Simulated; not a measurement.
# Cu6GeSb: a relaxation

Aim: relax the cell and atoms of Cu6GeSb.

Method: DFT PBE, scalar-relativistic, plane waves, PAW.

### Step 1. The starting structure

Symmetry: P-6m2, No. 187, hexagonal system. The conventional cell has a = 4.252 Å, b = 4.252 Å, c = 7.573 Å, α = 90.00°, β = 90.00°, γ = 120.00°. Cu (site symmetry -6m2) is surrounded by 3 Ge at 2.45 Å and 6 Cu at 2.73 Å. Cu (site symmetry -6m2) is surrounded by 3 Sb at 2.45 Å and 6 Cu at 2.80 Å. Cu (site symmetry 3m) is surrounded by 1 Ge at 2.45 Å and 7 Cu at 2.68 to 2.80 Å and 3 Sb at 2.80 Å. Cu (site symmetry 3m) is surrounded by 7 Cu at 2.40 to 2.75 Å and 1 Sb at 2.59 Å and 3 Ge at 2.73 Å. Ge (site symmetry -6m2) is surrounded by 11 Cu at 2.45 to 2.73 Å. Sb (site symmetry -6m2) has 11 Cu at 2.45 to 2.80 Å as nearest neighbours.

Coordinates:

```
Cu Ge Sb
1.0
     4.25188    0.00000    0.00000
    -2.12594    3.68223    0.00000
     0.00000    0.00000    7.57284
Cu Ge Sb
6 1 1
Cartesian
  0.0000 0.0000 0.0000
  0.0000 0.0000 3.7864
  0.0000 2.4548 5.1250
  2.1259 1.2274 6.3752
  2.1259 1.2274 1.1977
  0.0000 2.4548 2.4478
  0.0000 2.4548 0.0000
  2.1259 1.2274 3.7864
```

The structure comes from the Materials Project (structure only).

### Step 2. Quick check of gap, pressure and forces

input.yaml

```yaml
crystal:
  lattice:
    - [4.2518770827, 0.0, 0.0]
    - [-2.1259385414, 3.6822335674, 0.0]
    - [0.0, 0.0, 7.572836]
  atoms:
    - { symbol: Cu, position: [0.0, 0.0, 0.0] }
    - { symbol: Cu, position: [0.0, 0.0, 0.5] }
    - { symbol: Cu, position: [0.33333333, 0.66666667, 0.676765] }
    - { symbol: Cu, position: [0.66666667, 0.33333333, 0.841845] }
    - { symbol: Cu, position: [0.66666667, 0.33333333, 0.158155] }
    - { symbol: Cu, position: [0.33333333, 0.66666667, 0.323235] }
    - { symbol: Ge, position: [0.33333333, 0.66666667, 0.0] }
    - { symbol: Sb, position: [0.66666667, 0.33333333, 0.5] }
basis:
  ecutwfc: 420
kpoints:
  mp_grid: { grid: [6, 6, 4] }
hamiltonian:
  xc: pbe
scf:
  occupations: { method: gaussian, width: 0.1 }
output:
  forces: true
  stress: true
  eigenvalues: true
```

Command:

```sh
$ dft run input.yaml --threads 2 --pin off --max-ram 5120MiB --backend cpu --events-out ev --progress --plain --runs-dir out
```

The log of the run, cut to the lines that bear on the results:

```text
[...]
SCF converged after 8 iterations
Free energy (F): -50529.314509 eV
[...]
E sigma→0 (E₀):  -50529.311180 eV
Entropy (-TS):   -0.006657 eV (-0.832 meV/atom)
Fermi energy:    14.512428 eV
[...]
--- Forces (eV/Å), atoms counted from 1 ---
  atom   1  Cu     0.00000000     0.00000000    -0.00000000
  atom   2  Cu    -0.00000000    -0.00000000     0.00000000
  atom   3  Cu    -0.00000000     0.00000000     0.08758296
  atom   4  Cu     0.00000000     0.00000000    -0.05565794
  atom   5  Cu     0.00000000     0.00000000     0.05565794
  atom   6  Cu    -0.00000000     0.00000000    -0.08758296
  atom   7  Ge    -0.00000000     0.00000000     0.00000000
  atom   8  Sb     0.00000000     0.00000000    -0.00000000
[...]
--- Stress (GPa, compression-positive) ---
        2.302765       0.000000       0.000000
       -0.000000       2.302765      -0.000000
        0.000000      -0.000000       1.216533
  P = ⅓ Tr σ = 1.9407 GPa (19.407 kbar)
--- Band table (eV; the first three rows and the last of 21) ---
[...]
```

Run time: 21 s. Hardware: 2 threads of Arm Neoverse N1, shared host; peak memory 0.5 GiB.

From the probe: pressure 1.9 GPa, largest force 0.09 eV/Å, gap on this mesh none (metal). The gap decides the next run's mesh: 12×12×6 points.

(Continued in part 2 of 2.)
